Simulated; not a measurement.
# GaPHS (doublet): PBE0, B3LYP over a scan of the distance P1–Ga2, cc-pVDZ, part 2 of 3

Gaussian basis; cc-pVDZ, all electrons in the functionals. The steps go on from the part before.

## (9) PBE0, 4.096 Å

in.yaml

```yaml
crystal:
  periodic: [false, false, false]
  atoms:
    - {symbol: P, position_ang: [-0.000008, -0.431579, 2.543685]}
    - {symbol: Ga, position_ang: [0.000014, -0.287722, -1.549787]}
    - {symbol: S, position_ang: [0.000001, -0.276357, -3.568836]}
    - {symbol: H, position_ang: [-0.000007, 0.995658, 2.574938]}
basis:
  gaussian: {orbitals: cc-pVDZ}
magnetization: {spin_polarized: true, initial_magnetization: 1}
hamiltonian: {xc: {name: PBE0}}
output: {forces: true, orbitals: {seedname: orbitals}}
```

Run with:

```bash
dft run in.yaml --threads 1 --pin off --events-out ev --progress --plain --max-ram 2393MiB
```

Log:

```text
Functional definition: PBE0
  name "PBE0"
  cite "Adamo & Barone, J. Chem. Phys. 110, 6158 (1999) doi:10.1063/1.478522"
  cite "Perdew, Burke & Ernzerhof, Phys. Rev. Lett. 77, 3865 (1996) doi:10.1103/PhysRevLett.77.3865"
  parent pbe
  parameter a = 0.25
  parameter kappa = 0.804
  parameter beta = 0.06672455060314922
  exchange = (1 - a)*pbe_x(kappa = kappa, mu = beta*pi^2/3) + a*exact_x
  correlation = pbe_c(beta = beta)
756 factors; integrals over basis functions are off by at most 9.7e-4 eV
mean field evaluation 1: about -72497.0569 eV, gradient 2.0e1 eV
mean field evaluation 2: about -72430.2283 eV, gradient 7.5e1 eV
mean field evaluation 4: about -72496.3775 eV, gradient 1.7e1 eV
mean field evaluation 8: about -72500.5754 eV, gradient 1.7e0 eV
mean field evaluation 16: about -72501.2902 eV, gradient 3.0e-2 eV
mean field evaluation 32: about -72501.2902 eV, gradient 2.2e-2 eV
mean field evaluation 64: about -72500.4075 eV, gradient 5.0e0 eV
mean field -72501.29026276 eV, -2664.3732740170 hartree, gradient 1.7e-5 eV, S^2 1.647445; 7 other end points of the search recorded, 0 dependent functions left out
the calculation of the forces begins
reference -72501.29029067 eV, -2664.3732750426 hartree; 32, 31 occupied and 36, 37 virtual orbitals, 756 factors
Total energy: -72501.29029067 eV, -2664.3732750426 hartree
Atom 0 at    -0.000008    -0.431579     2.543685 Å, force     0.000002    -0.300119    -0.289124 eV/Å
Atom 1 at     0.000014    -0.287722    -1.549787 Å, force     0.000006    -0.018606     1.522716 eV/Å
Atom 2 at     0.000001    -0.276357    -3.568836 Å, force    -0.000007     0.008026    -1.240860 eV/Å
Atom 3 at    -0.000007     0.995658     2.574938 Å, force     0.000000     0.310700     0.007268 eV/Å
Dipole moment:     0.000004     0.115892     0.753295 e Å
```

Wall time 22 s (1 thread of Arm Neoverse V1, shared host).

From the report: ⟨S²⟩ of the determinant 1.647 (pure doublet: 0.75). The determinant is far from a pure spin state, so its energy mixes those of several spin states (harmless only where they are near-degenerate, as at dissociation).

From 2.268 Å: +2.339 eV.

The fields below are evaluated on a grid from the run's orbitals.

Frontier orbitals at PBE0/cc-pVDZ (alpha spin), with the share of their density that lies nearest to each atom:

| orbital | energy (eV) | lies on |
| --- | --- | --- |
| HOMO-1 | -7.16 | S3 84 %; Ga2 16 % |
| HOMO | -7.16 | S3 85 %; Ga2 15 % |
| LUMO | -4.32 | Ga2 58 %; S3 37 % |

ELF in a plane through or near 4 of the atoms.

Ten even steps from ' ' (0.00) to '@' (1.00):
```
                                                        
                                                        
                                                        
        ..::::::..                  ..::::              
        --======::........        ..++%%##==            
      ::**####**==------==--      ==@@@@@@@@==          
    ..==##%%%%##++==----****..    ++@@@@@@@@++          
    ::++%%####%%**::..::==##::    **@@@@@@@@==          
    ::**##::::**++..--::--##--  ..++@@@@@@%%--          
    ::**++==##====::**--::**==  ::++%%@@@@##::          
    ::**##--++++--==++++::**--..++**..::--**==::        
    ::**%%++==##==::**----##::..**++::##::****--        
    ::++%%%%%%##==..::::==##..::##**--**..####==        
    ..--######**==::::--**++  ::##%%--::++%%##++        
      ::++****++==----==**--  ..**%%%%%%%%%%##==        
        ::----::::::::==--      --##%%%%%%##++::        
          ......    ......      ::++******++--..        
                                  ::--==--::..          
                                                        
                                                        
```
The map spans 12.4 Å across and 6.6 Å up, centred on the molecule. Atoms in the plane (x, y in Å): P1 (2.5, -0.7), Ga2 (-1.6, -0.1), S3 (-3.6, 0.1), H4 (2.7, 0.7).

log10 of the density (e/Å³) in the same plane.

Values, 10 rows by 14 columns:
```
-4.0 -4.0 -4.0 -3.8 -3.8 -3.8 -3.9 -4.0 -4.0 -4.0 -4.0 -4.0 -4.0 -4.0
-4.0 -3.8 -2.8 -2.5 -2.6 -2.8 -3.0 -3.4 -3.7 -3.1 -3.0 -3.6 -4.0 -4.0
-4.0 -2.9 -1.9 -1.6 -1.8 -2.0 -2.3 -2.8 -2.9 -2.1 -2.0 -2.7 -4.0 -4.0
-3.6 -2.1 -0.9 -0.5 -0.9 -1.1 -1.4 -2.1 -2.1 -0.9 -0.7 -1.8 -3.3 -4.0
-3.2 -1.6 -0.1  0.7 -0.2  0.5 -0.7 -1.6 -1.6 -0.3 -0.1 -1.4 -2.8 -4.0
-3.1 -1.6 -0.1  1.0 -0.1  2.0 -0.4 -1.3 -1.1  0.0 -0.1 -1.1 -2.5 -3.8
-3.3 -1.9 -0.6 -0.2 -0.5  0.3 -0.7 -1.5 -0.9  1.0  0.4 -0.9 -2.4 -3.6
-4.0 -2.5 -1.5 -1.2 -1.3 -1.2 -1.5 -1.9 -1.2 -0.3 -0.4 -1.2 -2.6 -3.6
-4.0 -3.6 -2.6 -2.2 -2.2 -2.2 -2.4 -2.6 -2.0 -1.3 -1.3 -1.9 -3.2 -4.0
-4.0 -4.0 -3.8 -3.4 -3.3 -3.1 -3.2 -3.4 -2.9 -2.4 -2.4 -2.9 -4.0 -4.0
```
The map spans 12.4 Å across and 6.6 Å up, centred on the molecule. Atoms in the plane (x, y in Å): P1 (2.5, -0.7), Ga2 (-1.6, -0.1), S3 (-3.6, 0.1), H4 (2.7, 0.7).

On the surface of density 0.002 e/bohr³ the electrostatic potential runs from -0.97 V near S3 to 1.67 V near Ga2.

The spin density lies nearest to P1 60 %; Ga2 20 % (beta excess); S3 13 % (beta excess); H4 6 %.

## (10) PBE0, 4.966 Å

in.yaml

```yaml
crystal:
  periodic: [false, false, false]
  atoms:
    - {symbol: P, position_ang: [-0.000010, -0.446857, 2.978417]}
    - {symbol: Ga, position_ang: [0.000016, -0.272444, -1.984519]}
    - {symbol: S, position_ang: [0.000003, -0.261079, -4.003568]}
    - {symbol: H, position_ang: [-0.000009, 0.980380, 3.009670]}
basis:
  gaussian: {orbitals: cc-pVDZ}
magnetization: {spin_polarized: true, initial_magnetization: 1}
hamiltonian: {xc: {name: PBE0}}
output: {forces: true, orbitals: {seedname: orbitals}}
```

The command is unchanged.

Log:

```text
Functional definition: PBE0
  name "PBE0"
  cite "Adamo & Barone, J. Chem. Phys. 110, 6158 (1999) doi:10.1063/1.478522"
  cite "Perdew, Burke & Ernzerhof, Phys. Rev. Lett. 77, 3865 (1996) doi:10.1103/PhysRevLett.77.3865"
  parent pbe
  parameter a = 0.25
  parameter kappa = 0.804
  parameter beta = 0.06672455060314922
  exchange = (1 - a)*pbe_x(kappa = kappa, mu = beta*pi^2/3) + a*exact_x
  correlation = pbe_c(beta = beta)
756 factors; integrals over basis functions are off by at most 9.7e-4 eV
mean field evaluation 1: about -72493.4765 eV, gradient 2.3e1 eV
mean field evaluation 2: about -72333.2172 eV, gradient 8.2e1 eV
mean field evaluation 4: about -72496.5610 eV, gradient 1.4e1 eV
mean field evaluation 8: about -72501.1208 eV, gradient 8.1e-1 eV
mean field evaluation 16: about -72501.1780 eV, gradient 6.7e-3 eV
mean field evaluation 32: about -72498.9095 eV, gradient 1.7e1 eV
mean field evaluation 64: about -72501.1780 eV, gradient 8.1e-4 eV
mean field evaluation 96: about -72500.7767 eV, gradient 7.2e-2 eV
mean field -72501.17800652 eV, -2664.3691486760 hartree, gradient 4.4e-5 eV, S^2 1.750435; 7 other end points of the search recorded, 0 dependent functions left out
the calculation of the forces begins
reference -72501.17803688 eV, -2664.3691497920 hartree; 32, 31 occupied and 36, 37 virtual orbitals, 756 factors
Total energy: -72501.17803688 eV, -2664.3691497920 hartree
Atom 0 at    -0.000010    -0.446857     2.978417 Å, force     0.000000    -0.311327    -0.060270 eV/Å
Atom 1 at     0.000016    -0.272444    -1.984519 Å, force     0.000008    -0.012600     1.351883 eV/Å
Atom 2 at     0.000003    -0.261079    -4.003568 Å, force    -0.000008     0.008414    -1.305959 eV/Å
Atom 3 at    -0.000009     0.980380     3.009670 Å, force     0.000000     0.315513     0.014346 eV/Å
Dipole moment:     0.000004     0.117752     0.697373 e Å
```

Run time: 23 s. Hardware: 1 thread of Arm Neoverse V1, shared host.

From the report: ⟨S²⟩ of the determinant 1.750 (pure doublet: 0.75). The determinant is far from a pure spin state, so its energy mixes those of several spin states (harmless only where they are near-degenerate, as at dissociation).

From 2.268 Å: +2.451 eV.

## (11) PBE0, 6.231 Å

in.yaml

```yaml
crystal:
  periodic: [false, false, false]
  atoms:
    - {symbol: P, position_ang: [-0.000013, -0.469072, 3.610527]}
    - {symbol: Ga, position_ang: [0.000019, -0.250229, -2.616629]}
    - {symbol: S, position_ang: [0.000006, -0.238864, -4.635678]}
    - {symbol: H, position_ang: [-0.000012, 0.958165, 3.641780]}
basis:
  gaussian: {orbitals: cc-pVDZ}
magnetization: {spin_polarized: true, initial_magnetization: 1}
hamiltonian: {xc: {name: PBE0}}
output: {orbitals: {seedname: orbitals}}
```

Same command.

Log (excerpt; [...] marks lines left out):

```text
Functional definition: PBE0
  name "PBE0"
  cite "Adamo & Barone, J. Chem. Phys. 110, 6158 (1999) doi:10.1063/1.478522"
  cite "Perdew, Burke & Ernzerhof, Phys. Rev. Lett. 77, 3865 (1996) doi:10.1103/PhysRevLett.77.3865"
  parent pbe
[...]
756 factors; integrals over basis functions are off by at most 9.7e-4 eV
[...]
mean field -72501.15543637 eV, -2664.3683192382 hartree, gradient 8.2e-6 eV, S^2 1.763092; 6 other end points of the search recorded, 0 dependent functions left out
reference -72501.15546826 eV, -2664.3683204104 hartree; 32, 31 occupied and 36, 37 virtual orbitals, 756 factors
Total energy: -72501.15546826 eV, -2664.3683204104 hartree
```

Wall time 30 s (1 thread of Arm Neoverse V1, shared host); peak memory 0.29 GiB.

From the report: ⟨S²⟩ of the determinant 1.763 (pure doublet: 0.75). The determinant is far from a pure spin state, so its energy mixes those of several spin states (harmless only where they are near-degenerate, as at dissociation).

From 2.268 Å: +2.473 eV.

## (12) PBE0, 7.550 Å

in.yaml

```yaml
crystal:
  periodic: [false, false, false]
  atoms:
    - {symbol: P, position_ang: [-0.000017, -0.492234, 4.269620]}
    - {symbol: Ga, position_ang: [0.000023, -0.227067, -3.275722]}
    - {symbol: S, position_ang: [0.000010, -0.215702, -5.294771]}
    - {symbol: H, position_ang: [-0.000016, 0.935003, 4.300873]}
basis:
  gaussian: {orbitals: cc-pVDZ}
magnetization: {spin_polarized: true, initial_magnetization: 1}
hamiltonian: {xc: {name: PBE0}}
output: {forces: true, orbitals: {seedname: orbitals}}
```

Launched as before.

Log:

```text
Functional definition: PBE0
  name "PBE0"
  cite "Adamo & Barone, J. Chem. Phys. 110, 6158 (1999) doi:10.1063/1.478522"
  cite "Perdew, Burke & Ernzerhof, Phys. Rev. Lett. 77, 3865 (1996) doi:10.1103/PhysRevLett.77.3865"
  parent pbe
  parameter a = 0.25
  parameter kappa = 0.804
  parameter beta = 0.06672455060314922
  exchange = (1 - a)*pbe_x(kappa = kappa, mu = beta*pi^2/3) + a*exact_x
  correlation = pbe_c(beta = beta)
756 factors; integrals over basis functions are off by at most 9.7e-4 eV
mean field evaluation 1: about -72490.9178 eV, gradient 2.2e1 eV
mean field evaluation 2: about -72324.7547 eV, gradient 8.1e1 eV
mean field evaluation 4: about -72492.9993 eV, gradient 1.5e1 eV
mean field evaluation 8: about -72493.0442 eV, gradient 1.5e1 eV
mean field evaluation 16: about -72500.7613 eV, gradient 1.5e-3 eV
mean field evaluation 32: about -72500.7613 eV, gradient 1.3e-4 eV
mean field evaluation 64: about -72501.1530 eV, gradient 4.9e-5 eV
mean field evaluation 96: about -72500.4532 eV, gradient 4.9e0 eV
mean field -72501.15298540 eV, -2664.3682291669 hartree, gradient 8.6e-6 eV, S^2 1.763545; 6 other end points of the search recorded, 0 dependent functions left out
the calculation of the forces begins
reference -72501.15302027 eV, -2664.3682304485 hartree; 32, 31 occupied and 36, 37 virtual orbitals, 756 factors
Total energy: -72501.15302027 eV, -2664.3682304485 hartree
Atom 0 at    -0.000017    -0.492234     4.269620 Å, force    -0.000000    -0.317920    -0.010200 eV/Å
Atom 1 at     0.000023    -0.227067    -3.275722 Å, force     0.000009    -0.008648     1.310729 eV/Å
Atom 2 at     0.000010    -0.215702    -5.294771 Å, force    -0.000009     0.007941    -1.310387 eV/Å
Atom 3 at    -0.000016     0.935003     4.300873 Å, force     0.000000     0.318628     0.009858 eV/Å
Dipole moment:     0.000004     0.119936     0.664568 e Å
```

Run time: 47 s. Hardware: 1 thread of Arm Neoverse V1, shared host; peak memory 0.29 GiB.

From the report: ⟨S²⟩ of the determinant 1.764 (pure doublet: 0.75). The determinant is far from a pure spin state, so its energy mixes those of several spin states (harmless only where they are near-degenerate, as at dissociation).

From 2.268 Å: +2.476 eV.

The fields below are evaluated on a grid from the run's orbitals.

Frontier orbitals at PBE0/cc-pVDZ (alpha spin), with the share of their density that lies nearest to each atom:

| orbital | energy (eV) | lies on |
| --- | --- | --- |
| HOMO | -7.21 | S3 84 %; Ga2 16 % |
| LUMO | -4.41 | Ga2 62 %; S3 38 % |

ELF in a plane through or near 4 of the atoms.

Ten even steps from ' ' (0.00) to '@' (1.00):
```
                                                        
                                                        
                                                        
        ::::..                          ..--..          
      ::====--....::..                ..**%%++          
    ..++##**++----++**::              ==@@@@@@--        
    ::**%%%%**--::==%%**              ++@@@@@@==        
    ==%%%%####::..::##@@::            ++@@@@@@--        
    ++%%::--**..--::**@@==          ..==@@@@@@::        
    ++%%----**::++::++@@++          ::==%%@@##::        
  ..++%%::::**--==--++@@**        ..++**::::++==::      
    ++%%++++**::++..**@@++        ::**##::**==**--      
    ==%%%%%%**::::::##@@--        --##%%::**++##==      
    ::**%%##++--::==%%##..        ::##@@==::%%%%==      
    ..==****==----++##==          ::**%%%%%%@@##--      
      ..----::::::----              ==##%%%%##++::      
        ......  ....                ::++******--        
                                      ::--==--..        
                                                        
                                                        
```
The map spans 15.8 Å across and 6.6 Å up, centred on the molecule. Atoms in the plane (x, y in Å): P1 (4.2, -0.7), Ga2 (-3.3, -0.1), S3 (-5.3, 0.1), H4 (4.3, 0.7).

On the surface of density 0.002 e/bohr³ the electrostatic potential runs from -0.93 V near S3 to 1.75 V near Ga2.

The spin density lies nearest to P1 59 %; Ga2 22 % (beta excess); S3 13 % (beta excess); H4 6 %.

## (13) B3LYP, 1.777 Å

in.yaml

```yaml
crystal:
  periodic: [false, false, false]
  atoms:
    - {symbol: P, position_ang: [-0.000002, -0.390856, 1.384901]}
    - {symbol: Ga, position_ang: [0.000008, -0.328445, -0.391003]}
    - {symbol: S, position_ang: [-0.000005, -0.317080, -2.410052]}
    - {symbol: H, position_ang: [-0.000001, 1.036381, 1.416154]}
basis:
  gaussian: {orbitals: cc-pVDZ}
magnetization: {spin_polarized: true, initial_magnetization: 1}
hamiltonian: {xc: {name: B3LYP}}
```

Same command.

Log (excerpt; [...] marks lines left out):

```text
Functional definition: B3LYP
  name "B3LYP"
  cite "Stephens, Devlin, Chabalowski & Frisch, J. Phys. Chem. 98, 11623 (1994) doi:10.1021/j100096a001"
  cite "Becke, Phys. Rev. A 38, 3098 (1988) doi:10.1103/PhysRevA.38.3098"
  cite "Lee, Yang & Parr, Phys. Rev. B 37, 785 (1988) doi:10.1103/PhysRevB.37.785"
  cite "Vosko, Wilk & Nusair, Can. J. Phys. 58, 1200 (1980) doi:10.1139/p80-159"
[...]
752 factors; integrals over basis functions are off by at most 1.3e-3 eV
[...]
mean field -72517.26085008 eV, -2664.9601822756 hartree, gradient 1.6e-5 eV, S^2 0.765351; 2 other end points of the search recorded, 0 dependent functions left out
reference -72517.26106145 eV, -2664.9601900432 hartree; 32, 31 occupied and 36, 37 virtual orbitals, 752 factors
Total energy: -72517.26106145 eV, -2664.9601900432 hartree
```

Wall time 6 s (1 thread of Arm Neoverse V1, shared host).

From the report: ⟨S²⟩ of the determinant 0.765 (pure doublet: 0.75).

## (14) B3LYP, 2.070 Å

in.yaml

```yaml
crystal:
  periodic: [false, false, false]
  atoms:
    - {symbol: P, position_ang: [-0.000002, -0.396001, 1.531310]}
    - {symbol: Ga, position_ang: [0.000008, -0.323300, -0.537412]}
    - {symbol: S, position_ang: [-0.000005, -0.311935, -2.556461]}
    - {symbol: H, position_ang: [-0.000001, 1.031236, 1.562563]}
basis:
  gaussian: {orbitals: cc-pVDZ}
magnetization: {spin_polarized: true, initial_magnetization: 1}
hamiltonian: {xc: {name: B3LYP}}
```

Launched as before.

Log (excerpt; [...] marks lines left out):

```text
Functional definition: B3LYP
  name "B3LYP"
  cite "Stephens, Devlin, Chabalowski & Frisch, J. Phys. Chem. 98, 11623 (1994) doi:10.1021/j100096a001"
  cite "Becke, Phys. Rev. A 38, 3098 (1988) doi:10.1103/PhysRevA.38.3098"
  cite "Lee, Yang & Parr, Phys. Rev. B 37, 785 (1988) doi:10.1103/PhysRevB.37.785"
  cite "Vosko, Wilk & Nusair, Can. J. Phys. 58, 1200 (1980) doi:10.1139/p80-159"
[...]
753 factors; integrals over basis functions are off by at most 1.3e-3 eV
[...]
mean field -72519.71678211 eV, -2665.0504361131 hartree, gradient 4.9e-5 eV, S^2 0.765218; 2 other end points of the search recorded, 0 dependent functions left out
reference -72519.71699772 eV, -2665.0504440367 hartree; 32, 31 occupied and 36, 37 virtual orbitals, 753 factors
Total energy: -72519.71699772 eV, -2665.0504440367 hartree
```

Wall time 6 s (1 thread of Arm Neoverse V1, shared host).

From the report: ⟨S²⟩ of the determinant 0.765 (pure doublet: 0.75).

(Continued in part 3 of 3.)
